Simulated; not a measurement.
# Sn: a trial structure relaxed

Where does Sn go from the start given, structure listed in a database for this formula (C2/c, No. 15)?

Method: DFT PBEsol, scalar-relativistic, plane waves, PAW.

## 1. Starting point

The structure is monoclinic, space group C2/c (No. 15). The conventional cell has a = 10.341 Å, b = 4.525 Å, c = 10.305 Å, α = 90.00°, β = 108.48°, γ = 90.00°. Sn (site symmetry -1) is surrounded by 10 Sn at 3.24 to 3.45 Å. Sn (site symmetry 2) has 10 Sn at 3.23 to 3.45 Å as nearest neighbours. Sn (site symmetry 1) is surrounded by 10 Sn at 3.23 to 3.46 Å.

Coordinates:

```
Sn
1.0
     5.17046   -2.26270    0.00000
     5.17046    2.26270    0.00000
    -3.26622    0.00000    9.77347
Sn
8
Cartesian
  5.1705 0.0000 0.0000
  3.5374 0.0000 4.8867
  4.3539 -2.2379 2.4434
  2.7208 2.2379 7.3301
  2.1575 0.0218 1.1955
  6.5503 0.0218 3.6913
  4.9172 -0.0218 8.5780
  0.5244 -0.0218 6.0822
```

## 2. Probe: one point at the start

input.yaml

```yaml
crystal:
  lattice:
    - [5.1704645251, -2.262701, 0.0]
    - [5.1704645251, 2.262701, 0.0]
    - [-3.2662226444, 0.0, 9.7734708863]
  atoms:
    - { symbol: Sn, position: [0.5, 0.5, 0.0] }
    - { symbol: Sn, position: [0.5, 0.5, 0.5] }
    - { symbol: Sn, position: [0.99453, 0.00547, 0.25] }
    - { symbol: Sn, position: [0.00547, 0.99453, 0.75] }
    - { symbol: Sn, position: [0.242453, 0.252093, 0.122318] }
    - { symbol: Sn, position: [0.747907, 0.757547, 0.377682] }
    - { symbol: Sn, position: [0.757547, 0.747907, 0.877682] }
    - { symbol: Sn, position: [0.252093, 0.242453, 0.622318] }
basis:
  ecutwfc: 420
kpoints:
  mp_grid: { grid: [4, 4, 2] }
hamiltonian:
  xc: pbesol
scf:
  occupations: { method: gaussian, width: 0.1 }
  lower_state_search: "off"
output:
  forces: true
  stress: true
  eigenvalues: true
```

Output (excerpt; [...] marks lines left out):

```text
Warning: RAYON_NUM_THREADS=4 ignored (pool sized by the plan → 4); use --threads N
[...]
Pseudopotentials: kind: paw
Pseudopotential: Sn, paw, valence charge 14, recommended cutoff 420 eV (normal), Sn.paw
Functional definition: PBEsol
[...]
Crystal: 8 atoms, lattice volume = 228.684 Å³
Basis set: ecut = 420 eV, 4471 PW (Γ), exchange–correlation on 80×80×144 points (8 copies of the dense FFT grid, shifted against one another)
Bands: 68, of which v1, the nominal top of the filled ones, is band 56 counted from 1 (55 counted from 0)
Symmetry: 4 space group operations
Space group: C2/c (ITA 15), of the structure as read, at distance tolerance 6.1e-5 Å
k-points: 14 of 32
[...]
Entropy (-TS):   -0.021211 eV (-2.651 meV/atom)
Fermi energy:    10.055382 eV
[...]
--- Forces (eV/Å), atoms counted from 1 ---
  atom   1  Sn     0.00000000     0.00000000    -0.00000000
  atom   2  Sn     0.00000000     0.00000000     0.00000000
  atom   3  Sn     0.00000000    -0.02042859    -0.00000000
  atom   4  Sn    -0.00000000     0.02042859     0.00000000
  atom   5  Sn     0.03313702    -0.02343527     0.01857696
  atom   6  Sn    -0.03313702    -0.02343527    -0.01857696
  atom   7  Sn    -0.03313702     0.02343527    -0.01857696
  atom   8  Sn     0.03313702     0.02343527     0.01857696
[...]
--- Stress (GPa, compression-positive) ---
       -3.374890       0.000000       0.922805
        0.000000      -2.631916      -0.000000
        0.922805      -0.000000      -3.018807
  P = ⅓ Tr σ = -3.0085 GPa (-30.085 kbar)
--- Band table (eV; the first three rows and the last of 14) ---
[...]
```

Run time: 3 s. Hardware: 4 threads of an x86-64 CPU, shared host; peak memory 0.8 GiB.

The probe gives pressure -3.0 GPa, largest force 0.04 eV/Å, gap on this mesh none (metal). The gap decides the next run's mesh: 10×10×4 points.

## 3. Relaxing cell and atoms

Edit input.yaml of step 2 so:

```diff
@@ -17,3 +17,3 @@
 kpoints:
-  mp_grid: { grid: [4, 4, 2] }
+  mp_grid: { grid: [10, 10, 4] }
 hamiltonian:
@@ -22,3 +22,2 @@
   occupations: { method: gaussian, width: 0.1 }
-  lower_state_search: "off"
 output:
@@ -27 +26,6 @@
   eigenvalues: true
+relax:
+  adjacent_minimum: "off"
+  f_tol: 0.01
+  max_steps: 80
+  cell: { stress_tol: 0.05 }
```

Output:

```text
Warning: RAYON_NUM_THREADS=4 ignored (pool sized by the plan → 4); use --threads N
Engine: dft, x86_64-unknown-linux-gnu
[... 3 set-up lines as earlier in the session ...]
  exchange = pbesol_x
  correlation = pbesol_c
Crystal: 8 atoms, lattice volume = 228.684 Å³
Basis set: ecut = 420 eV, 4471 PW (Γ), exchange–correlation on 80×80×144 points (8 copies of the dense FFT grid, shifted against one another)
Bands: 68, of which v1, the nominal top of the filled ones, is band 56 counted from 1 (55 counted from 0)
[... 2 set-up lines as earlier in the session ...]
k-points: 117 of 400
Non-local potential: Sn, projectors of the file, l = 0: 2, l = 1: 2, l = 2: 2, l = 3: 2
PAW form: soft (Blöchl's): semilocal exchange-correlation on the pseudo side does not see the compensation charge
PAW frozen core: Sn, regenerated for the run's functional, and the local potential with it (the file was generated under x = pbe(κ = 0.804, μ = 0.2195149727645171), c = pbe(β = 0.06672455060314922))
PAW one-centre angular grid: Sn, 590 points (default); XC on 64 Gauss nodes
Initial density: superposition of atomic densities (neutral atoms: chi_scale 0, normalization atom), corrected by the library's trained network
Initial wavefunctions: pseudopotential atomic-orbital guess
Functional: x = pbesol(κ = 0.804, μ = 0.12345679012345678), c = pbesol(β = 0.046)
SCF iter   1: F=—  HF=-47597.714902 eV  |F-HF|=—  |Δ(HF+E_count)|=         —  Δρ=2.39e-3  dr2=7.10e-3  ethr=1.77e-3  ⟨swp⟩=7.0  Hψ=31737  notcnv=0  defer=12
preconditioner: auto → Kerker (q_TF=auto, 2.422 Å⁻¹)  [metal: Δε(μ)=0.008 eV  Ē_g=18.875 eV  σ=0.100 eV  W_gap=0.04  n_scr=54 (ndim 8)  ℏωp=26.0 eV  f_vac=0.000  D(μ)=4.72/eV (n_scr^D=30)]
SCF iter   2: F=—  HF=-47597.705346 eV  |F-HF|=—  |Δ(HF+E_count)|=   9.56e-3  Δρ=1.64e-3  dr2=3.50e-3  ethr=6.34e-6  ⟨swp⟩=2.0  Hψ=13783  notcnv=0  defer=23
SCF iter   3: F=—  HF=-47597.705205 eV  |F-HF|=—  |Δ(HF+E_count)|=   1.41e-4  Δρ=1.14e-3  dr2=1.69e-3  ethr=3.12e-6  ⟨swp⟩=2.0  Hψ=14034  notcnv=0  defer=23
SCF iter   4: F=—  HF=-47597.704168 eV  |F-HF|=—  |Δ(HF+E_count)|=   1.04e-3  Δρ=5.05e-4  dr2=3.25e-4  ethr=1.50e-6  ⟨swp⟩=2.0  Hψ=12442  notcnv=0  defer=23
SCF iter   5: F=—  HF=-47597.704002 eV  |F-HF|=—  |Δ(HF+E_count)|=   1.66e-4  Δρ=2.00e-4  dr2=5.46e-5  ethr=2.90e-7  ⟨swp⟩=2.0  Hψ=12147  notcnv=0  defer=23
SCF iter   6: F=—  HF=-47597.704013 eV  |F-HF|=—  |Δ(HF+E_count)|=   1.03e-5  Δρ=7.12e-5  dr2=7.19e-6  ethr=4.87e-8  ⟨swp⟩=2.0  Hψ=12167  notcnv=0  defer=23
SCF iter   7: F=—  HF=-47597.704008 eV  |F-HF|=—  |Δ(HF+E_count)|=   4.43e-6  Δρ=1.56e-5  dr2=3.55e-7  ethr=6.42e-9  ⟨swp⟩=2.0  Hψ=13880  notcnv=0  defer=23
SCF iter   8: F=-47597.704008 eV  HF=-47597.704008 eV  |F-HF|=1.13e-8  |Δ(HF+E_count)|=   2.25e-7  Δρ=2.28e-6  dr2=9.42e-9  ethr=8.93e-11  ⟨swp⟩=9.7  Hψ=39435  notcnv=0
SCF 1 converged in 8 iterations: F = -47597.704008 eV  dr2 = 9.42e-9
relax step   1: F+E_penalty+E_count = -47597.70400810 eV  Δ(F+E_penalty+E_count) = +0.000e0 eV  max|allowed force component| = 2.958e-2 eV/Å  Δτ_max = 0.0000 Å  P = -2.984 GPa  Ω = 228.684 Å³  (8 SCF iters, dr2 threshold 1.00e-7 eV, accepted)
Crystal: 8 atoms, lattice volume = 209.166 Å³
Basis set: ecut = 420 eV, 4103 PW (Γ), exchange–correlation on 80×80×144 points (8 copies of the dense FFT grid, shifted against one another)
Initial density: handed on by an earlier stage of this run
Initial wavefunctions: those handed on with the density
iter 1 solved again at ethr=3.77e-6 eV; its pass at ethr=3.10e-3 eV (dr2=4.22e-3 eV) is discarded
SCF iter   1: F=—  HF=-47597.951254 eV  |F-HF|=—  |Δ(HF+E_count)|=         —  Δρ=1.45e-3  dr2=4.51e-3  ethr=3.77e-6  ⟨swp⟩=2.2  Hψ=53332  notcnv=0
preconditioner: auto → Kerker (q_TF=auto, 2.459 Å⁻¹)  [metal: Δε(μ)=0.004 eV  Ē_g=19.141 eV  σ=0.100 eV  W_gap=0.02  n_scr=56 (ndim 8)  ℏωp=27.2 eV  f_vac=0.000  D(μ)=4.20/eV (n_scr^D=24)]
SCF iter   2: F=—  HF=-47597.950639 eV  |F-HF|=—  |Δ(HF+E_count)|=   6.14e-4  Δρ=9.47e-4  dr2=1.82e-3  ethr=3.77e-6  ⟨swp⟩=1.0  Hψ=8009  notcnv=0
SCF iter   3: F=—  HF=-47597.950326 eV  |F-HF|=—  |Δ(HF+E_count)|=   3.13e-4  Δρ=1.59e-4  dr2=6.23e-5  ethr=1.62e-6  ⟨swp⟩=2.5  Hψ=12226  notcnv=0
SCF iter   4: F=—  HF=-47597.950344 eV  |F-HF|=—  |Δ(HF+E_count)|=   1.76e-5  Δρ=3.76e-5  dr2=1.91e-6  ethr=5.56e-8  ⟨swp⟩=2.6  Hψ=14761  notcnv=0
SCF iter   5: F=-47597.950345 eV  HF=-47597.950345 eV  |F-HF|=8.27e-9  |Δ(HF+E_count)|=   6.58e-7  Δρ=5.32e-6  dr2=7.31e-8  ethr=7.14e-10  ⟨swp⟩=7.6  Hψ=31294  notcnv=0
SCF 2 converged in 5 iterations: F = -47597.950345 eV  dr2 = 7.31e-8
relax step   2: F+E_penalty+E_count = -47597.95034460 eV  Δ(F+E_penalty+E_count) = -2.463e-1 eV  max|allowed force component| = 3.808e-2 eV/Å  Δτ_max = 0.0185 Å  P = +1.045 GPa  Ω = 209.166 Å³  energy of the carried Pulay correction = +3.887e-3 eV  (5 SCF iters, dr2 threshold 8.00e-7 eV, accepted)
Crystal: 8 atoms, lattice volume = 210.457 Å³
Basis set: ecut = 420 eV, 4119 PW (Γ), exchange–correlation on 80×80×144 points (8 copies of the dense FFT grid, shifted against one another)
iter 1 solved again at ethr=1.17e-6 eV; its pass at ethr=3.10e-3 eV (dr2=1.31e-3 eV) is discarded
SCF iter   1: F=—  HF=-47597.998758 eV  |F-HF|=—  |Δ(HF+E_count)|=         —  Δρ=7.47e-4  dr2=1.57e-3  ethr=1.17e-6  ⟨swp⟩=2.7  Hψ=49428  notcnv=0  defer=1
preconditioner: auto → Kerker (q_TF=auto, 2.456 Å⁻¹)  [metal: Δε(μ)=0.003 eV  Ē_g=19.143 eV  σ=0.100 eV  W_gap=0.02  n_scr=58 (ndim 8)  ℏωp=27.1 eV  f_vac=0.000  D(μ)=4.51/eV (n_scr^D=30)]
SCF iter   2: F=—  HF=-47597.998533 eV  |F-HF|=—  |Δ(HF+E_count)|=   2.25e-4  Δρ=5.06e-4  dr2=7.49e-4  ethr=1.17e-6  ⟨swp⟩=1.0  Hψ=7967  notcnv=0  defer=1
SCF iter   3: F=—  HF=-47597.998372 eV  |F-HF|=—  |Δ(HF+E_count)|=   1.61e-4  Δρ=5.24e-5  dr2=8.23e-6  ethr=6.69e-7  ⟨swp⟩=2.0  Hψ=9755  notcnv=0  defer=1
SCF iter   4: F=-47597.998371 eV  HF=-47597.998371 eV  |F-HF|=1.62e-7  |Δ(HF+E_count)|=   4.41e-7  Δρ=1.54e-5  dr2=5.62e-7  ethr=7.14e-10  ⟨swp⟩=8.6  Hψ=37061  notcnv=0
SCF 3 converged in 4 iterations: F = -47597.998371 eV  dr2 = 5.62e-7
relax step   3: F+E_penalty+E_count = -47597.99837098 eV  Δ(F+E_penalty+E_count) = -4.803e-2 eV  max|allowed force component| = 1.838e-2 eV/Å  Δτ_max = 0.0129 Å  P = +0.431 GPa  Ω = 210.457 Å³  energy of the carried Pulay correction = +3.619e-3 eV  (4 SCF iters, dr2 threshold 8.00e-7 eV, accepted)
[... from here on, the SCF cycles and remarks between the steps are left out ...]
relax step   4: F+E_penalty+E_count = -47598.02227808 eV  Δ(F+E_penalty+E_count) = -2.391e-2 eV  max|allowed force component| = 4.121e-3 eV/Å  Δτ_max = 0.0073 Å  P = -0.128 GPa  Ω = 212.126 Å³  energy of the carried Pulay correction = +3.274e-3 eV  (4 SCF iters, dr2 threshold 8.00e-7 eV, accepted)
relax step   5: F+E_penalty+E_count = -47598.04463708 eV  Δ(F+E_penalty+E_count) = -2.236e-2 eV  max|allowed force component| = 1.970e-3 eV/Å  Δτ_max = 0.0033 Å  P = -0.035 GPa  Ω = 211.170 Å³  energy of the carried Pulay correction = +3.471e-3 eV  (4 SCF iters, dr2 threshold 8.00e-7 eV, accepted)
relax step   6: F+E_penalty+E_count = -47598.08052419 eV  Δ(F+E_penalty+E_count) = -3.589e-2 eV  max|allowed force component| = 2.410e-2 eV/Å  Δτ_max = 0.0073 Å  P = +0.704 GPa  Ω = 207.856 Å³  energy of the carried Pulay correction = +4.162e-3 eV  (5 SCF iters, dr2 threshold 8.00e-7 eV, accepted)
relax step   7: F+E_penalty+E_count = -47598.08672717 eV  Δ(F+E_penalty+E_count) = -6.203e-3 eV  max|allowed force component| = 2.896e-3 eV/Å  Δτ_max = 0.0071 Å  P = -0.147 GPa  Ω = 211.025 Å³  energy of the carried Pulay correction = +3.501e-3 eV  (4 SCF iters, dr2 threshold 8.00e-7 eV, accepted)
relax step   8: F+E_penalty+E_count = -47598.08693580 eV  Δ(F+E_penalty+E_count) = -2.086e-4 eV  max|allowed force component| = 4.415e-4 eV/Å  Δτ_max = 0.0015 Å  P = +0.025 GPa  Ω = 210.437 Å³  energy of the carried Pulay correction = +3.623e-3 eV  (4 SCF iters, dr2 threshold 1.52e-7 eV, accepted)
relax step   9: F+E_penalty+E_count = -47598.08743994 eV  Δ(F+E_penalty+E_count) = -5.041e-4 eV  max|allowed force component| = 9.408e-4 eV/Å  Δτ_max = 0.0003 Å  P = +0.033 GPa  Ω = 210.345 Å³  energy of the carried Pulay correction = +3.642e-3 eV  (3 SCF iters, dr2 threshold 7.66e-8 eV, accepted)
relax step  10: F+E_penalty+E_count = -47598.08745982 eV  Δ(F+E_penalty+E_count) = -1.988e-5 eV  max|allowed force component| = 3.479e-4 eV/Å  Δτ_max = 0.0002 Å  P = +0.002 GPa  Ω = 210.453 Å³  energy of the carried Pulay correction = +3.620e-3 eV  (3 SCF iters, dr2 threshold 1.21e-8 eV, accepted)
Initial wavefunctions: pseudopotential atomic-orbital guess (no wavefunctions were taken with the density)
iter 1 solved again at ethr=4.99e-7 eV; its pass at ethr=3.10e-3 eV (dr2=5.59e-4 eV) is discarded
SCF iter   1: F=—  HF=-47598.086031 eV  |F-HF|=—  |Δ(HF+E_count)|=         —  Δρ=9.60e-5  dr2=2.67e-6  ethr=4.99e-7  ⟨swp⟩=2.9  Hψ=49640  notcnv=0
SCF iter   2: F=—  HF=-47598.086076 eV  |F-HF|=—  |Δ(HF+E_count)|=   4.51e-5  Δρ=5.17e-5  dr2=7.85e-7  ethr=2.38e-9  ⟨swp⟩=2.5  Hψ=14780  notcnv=0
SCF iter   3: F=—  HF=-47598.086078 eV  |F-HF|=—  |Δ(HF+E_count)|=   1.70e-6  Δρ=2.85e-6  dr2=6.50e-9  ethr=7.01e-10  ⟨swp⟩=2.1  Hψ=13066  notcnv=0
SCF iter   4: F=—  HF=-47598.086078 eV  |F-HF|=—  |Δ(HF+E_count)|=   1.28e-9  Δρ=3.03e-7  dr2=9.29e-11  ethr=5.80e-12  ⟨swp⟩=2.0  Hψ=14531  notcnv=0
SCF iter   5: F=-47598.086078 eV  HF=-47598.086078 eV  |F-HF|=5.82e-11  |Δ(HF+E_count)|=  7.28e-11  Δρ=1.55e-7  dr2=4.25e-11  ethr=1.00e-12  ⟨swp⟩=7.0  Hψ=29144  notcnv=0
SCF 11 converged in 5 iterations: F = -47598.086078 eV  dr2 = 4.25e-11
relax step  11: F+E_penalty+E_count = -47598.08607776 eV  Δ(F+E_penalty+E_count) = +1.382e-3 eV  max|allowed force component| = 3.456e-4 eV/Å  Δτ_max = 0.0000 Å  P = -0.003 GPa  Ω = 210.453 Å³  stress off target by 2.58e-2 GPa  SCF on the basis re-selected at this cell (its energy is not comparable with the rows above)  (5 SCF iters)
basis re-selected at this cell: Δ(F+E_penalty+E_count) = +1.382e-3 eV, ΔP = -0.004 GPa vs the last step (what re-selecting the basis moved, of the pressure what is left beyond the Pulay correction that the steps carried, after the strain that the cell walked since its last selection, with what the two solves' SCF thresholds leave and, on support functions, any second-order correction that the steps lacked; it is no measure of the basis error at this ecutwfc). This SCF's stress stands 2.58e-2 GPa from its target on what of the cell is left free (relax.cell.stress_tol is 5.00e-2 GPa) and its largest allowed force component is 3.46e-4 eV/Å (relax.f_tol is 1.00e-2 eV/Å): within both
SCF converged after 5 iterations
Free energy (F): -47598.086078 eV
Harris-Foulkes:  -47598.086078 eV  (|F-HF|=5.82e-11)
Internal energy: -47598.068299 eV  (E = F + TS)
E sigma→0 (E₀):  -47598.077188 eV
Entropy (-TS):   -0.017779 eV (-2.222 meV/atom)
Fermi energy:    11.186186 eV
--- Per-component energies (eV) ---
  E_band       = -607.213813
  E_kinetic    = 1494.699914
  E_local      = -6438.233924  (includes V_loc(G=0)·N_el)
  E_nonlocal   = -246.740659
  E_hartree    = 4090.946782
  E_xc         = -3038.938866
  E_vxc        = -780.556047  (∫ρ·V_xc dr)
  E_paw        = -32508.908570  (= ΣΔE_a)
  E_vpaw       = -2818.277411  (= ΣTr[D̂ρ^β])
  E_aug_tail   = -0.000004  (compensation charges beyond the density's cutoff)
  E_ewald      = -10953.171690
  E_core_change = 2.278718  (= ΣΔE_core)
  E_smearing   = -0.017779  (= −TS)
  E_closure    = 0.000000  (closes the sum)
  Σ components = -47598.086078   (vs F -47598.086078, Δ=0.00e0)
--- Forces (eV/Å), atoms counted from 1 ---
  atom   1  Sn    -0.00000000     0.00000000    -0.00000000
  atom   2  Sn    -0.00000000     0.00000000     0.00000000
  atom   3  Sn     0.00000000    -0.00002885    -0.00000000
  atom   4  Sn     0.00000000     0.00002885     0.00000000
  atom   5  Sn    -0.00019684    -0.00007389    -0.00034565
  atom   6  Sn     0.00019684    -0.00007389     0.00034565
  atom   7  Sn     0.00019684     0.00007389     0.00034565
  atom   8  Sn    -0.00019684     0.00007389    -0.00034565
  max |Σ_I F_I| component: 0.00e0 eV/Å
--- Stress (GPa, compression-positive) ---
        0.022314      -0.000000       0.011704
       -0.000000      -0.016143      -0.000000
        0.011704      -0.000000      -0.013997
  P = ⅓ Tr σ = -0.0026 GPa (-0.026 kbar)
--- Band table (eV; the first three rows and the last of 117) ---
  k-point 0: bands = ["-10.3633", "-10.3336", "-10.2934", "-10.2891", "-10.2891", "-10.2702", "-10.2702", "-10.2644", "-10.2621", "-10.2554", "-10.2554", "-10.2473", "-10.2473", "-10.2412", "-10.2412", "-10.2259", "-10.2258", "-10.2224", "-10.2224", "-10.2213", "-10.2092", "-10.2092", "-10.2056", "-10.2056", "-10.1768", "-10.1768", "-10.1667", "-10.1666", "-10.1658", "-10.1589", "-10.1588", "-10.1500", "-10.1500", "-10.1216", "-10.1099", "-10.1098", "-10.1015", "-10.0643", "-10.0643", "-10.0625", "-0.1693", "1.4374", "1.4381", "5.1683", "5.3866", "5.3867", "5.9538", "5.9538", "6.7392", "8.8113", "8.8113", "9.4404", "9.4407", "11.4386", "11.4386", "12.1174", "12.1177", "12.7824", "12.7824", "12.8044", "12.8046", "14.0953", "14.0954", "14.1686", "14.1695", "14.4913", "15.7763", "15.7765"]
  k-point 1: bands = ["-10.3528", "-10.3280", "-10.3009", "-10.2882", "-10.2780", "-10.2768", "-10.2732", "-10.2661", "-10.2641", "-10.2613", "-10.2583", "-10.2557", "-10.2551", "-10.2495", "-10.2438", "-10.2424", "-10.2272", "-10.2226", "-10.2225", "-10.2167", "-10.2089", "-10.1994", "-10.1990", "-10.1980", "-10.1807", "-10.1751", "-10.1718", "-10.1707", "-10.1551", "-10.1527", "-10.1435", "-10.1431", "-10.1335", "-10.1242", "-10.1242", "-10.1067", "-10.0911", "-10.0772", "-10.0710", "-10.0658", "-0.0689", "0.7349", "2.3369", "4.6625", "5.1225", "5.1534", "5.7858", "6.6861", "6.9760", "8.4373", "8.6696", "9.8285", "10.4357", "11.2917", "11.5883", "11.6447", "11.8066", "12.2828", "12.5832", "12.7508", "13.1847", "13.2814", "13.7966", "14.1721", "14.7081", "15.3186", "15.4788", "15.5414"]
  k-point 2: bands = ["-10.3229", "-10.3229", "-10.3147", "-10.3147", "-10.2739", "-10.2739", "-10.2709", "-10.2709", "-10.2629", "-10.2629", "-10.2620", "-10.2620", "-10.2537", "-10.2537", "-10.2446", "-10.2446", "-10.2279", "-10.2279", "-10.2254", "-10.2254", "-10.2087", "-10.2087", "-10.1836", "-10.1836", "-10.1776", "-10.1776", "-10.1657", "-10.1657", "-10.1629", "-10.1629", "-10.1316", "-10.1316", "-10.1215", "-10.1215", "-10.1057", "-10.1057", "-10.0957", "-10.0957", "-10.0757", "-10.0757", "0.2324", "0.2324", "3.4214", "3.4214", "5.0800", "5.0800", "6.3121", "6.3121", "7.5857", "7.5857", "9.8682", "9.8682", "11.1281", "11.1281", "11.3635", "11.3635", "11.6147", "11.6147", "12.3919", "12.3919", "13.4836", "13.4836", "13.8998", "13.8998", "14.6732", "14.6732", "15.5952", "15.5952"]
  k-point 116: bands = ["-10.3446", "-10.3446", "-10.3419", "-10.3419", "-10.2988", "-10.2988", "-10.2887", "-10.2887", "-10.2855", "-10.2855", "-10.2803", "-10.2803", "-10.2626", "-10.2626", "-10.2626", "-10.2626", "-10.2388", "-10.2388", "-10.1914", "-10.1914", "-10.1707", "-10.1707", "-10.1650", "-10.1650", "-10.1588", "-10.1588", "-10.1456", "-10.1456", "-10.1338", "-10.1338", "-10.1156", "-10.1156", "-10.1118", "-10.1118", "-10.1066", "-10.1066", "-10.0989", "-10.0989", "-10.0778", "-10.0778", "1.2512", "1.2512", "2.2013", "2.2013", "3.5016", "3.5016", "6.1255", "6.1255", "9.2238", "9.2238", "10.2756", "10.2756", "10.8912", "10.8912", "12.2921", "12.2921", "12.9908", "12.9908", "13.6615", "13.6615", "14.6864", "14.6864", "14.7599", "14.7599", "15.0163", "15.0163", "15.9069", "15.9069"]
--- Relaxed structure (10 steps of the walk, 10 accepted, 1 SCFs on fresh bases) ---
  F+E_penalty+E_count = -47598.08607776 eV   max|allowed force component| = 3.456e-4 eV/Å   (the final SCF, on the basis selected at the relaxed cell)
  cell:  # Å, volume = 210.4528 Å³
    - [5.41962700007599, -1.9657171879102713, 0.037646602740783415]
    - [5.41962700007599, 1.9657171879102713, 0.037646602740783415]
    - [-3.352459024106629, -8.201245873309048e-18, 9.853921481229403]
  atoms:
    - { symbol: Sn, position: [0.49999999999999994, 0.49999999999999994, -8.673617379884035e-19] }
    - { symbol: Sn, position: [0.49999999999999994, 0.49999999999999994, 0.49999999999999994] }
    - { symbol: Sn, position: [0.9999920813939405, 7.918606059753586e-6, 0.24999999999999997] }
    - { symbol: Sn, position: [7.918606059698075e-6, 0.9999920813939402, 0.7499999999999999] }
    - { symbol: Sn, position: [0.25000557172083204, 0.2500264781211762, 0.12501205995602405] }
    - { symbol: Sn, position: [0.7499735218788238, 0.7499944282791681, 0.3749879400439759] }
    - { symbol: Sn, position: [0.7499944282791682, 0.749973521878824, 0.874987940043976] }
    - { symbol: Sn, position: [0.25002647812117607, 0.25000557172083193, 0.6250120599560239] }
```

Wall time 3.8 min (4 threads of an x86-64 CPU, shared host); peak memory 1.6 GiB.

Relaxation path:

| step | E - E(step 1) (eV/cell) | largest force component (eV/Å) | pressure (GPa) | volume (Å³) |
| --- | --- | --- | --- | --- |
| 1 | 0.0000 | 0.0296 | -2.98 | 228.68 |
| 2 | -0.2463 | 0.0381 | 1.04 | 209.17 |
| 3 | -0.2944 | 0.0184 | 0.43 | 210.46 |
| 4 | -0.3183 | 0.0041 | -0.13 | 212.13 |
| 5 | -0.3406 | 0.0020 | -0.03 | 211.17 |
| 6 | -0.3765 | 0.0241 | 0.70 | 207.86 |
| 7 | -0.3827 | 0.0029 | -0.15 | 211.02 |
| 8 | -0.3829 | 0.0004 | 0.03 | 210.44 |
| 9 | -0.3834 | 0.0009 | 0.03 | 210.35 |
| 10 | -0.3835 | 0.0003 | 0.00 | 210.45 |
| 11 | -0.3821 | 0.0003 | 0.00 | 210.45 |

Step 1 is the start. Step 11 repeats the geometry before it on a plane-wave basis chosen anew for that cell, so its energy need not be comparable with the rows above.

Lengths and angles in the start's conventional setting:

|  | before | after | change |
| --- | --- | --- | --- |
| a (Å) | 10.341 | 10.840 | +4.8 % |
| b (Å) | 4.525 | 3.931 | -13.1 % |
| c (Å) | 10.305 | 10.409 | +1.0 % |
| β (°) | 108.48 | 108.39 | -0.1 % |
| volume (Å³/atom) | 28.59 | 26.31 | -8.0 % |
| shortest distance (Å) | 3.225 | 3.261 | +1.1 % |
| space group (0.01 Å) | C2/c | Immm | changed |

[end of part 1 of 2]
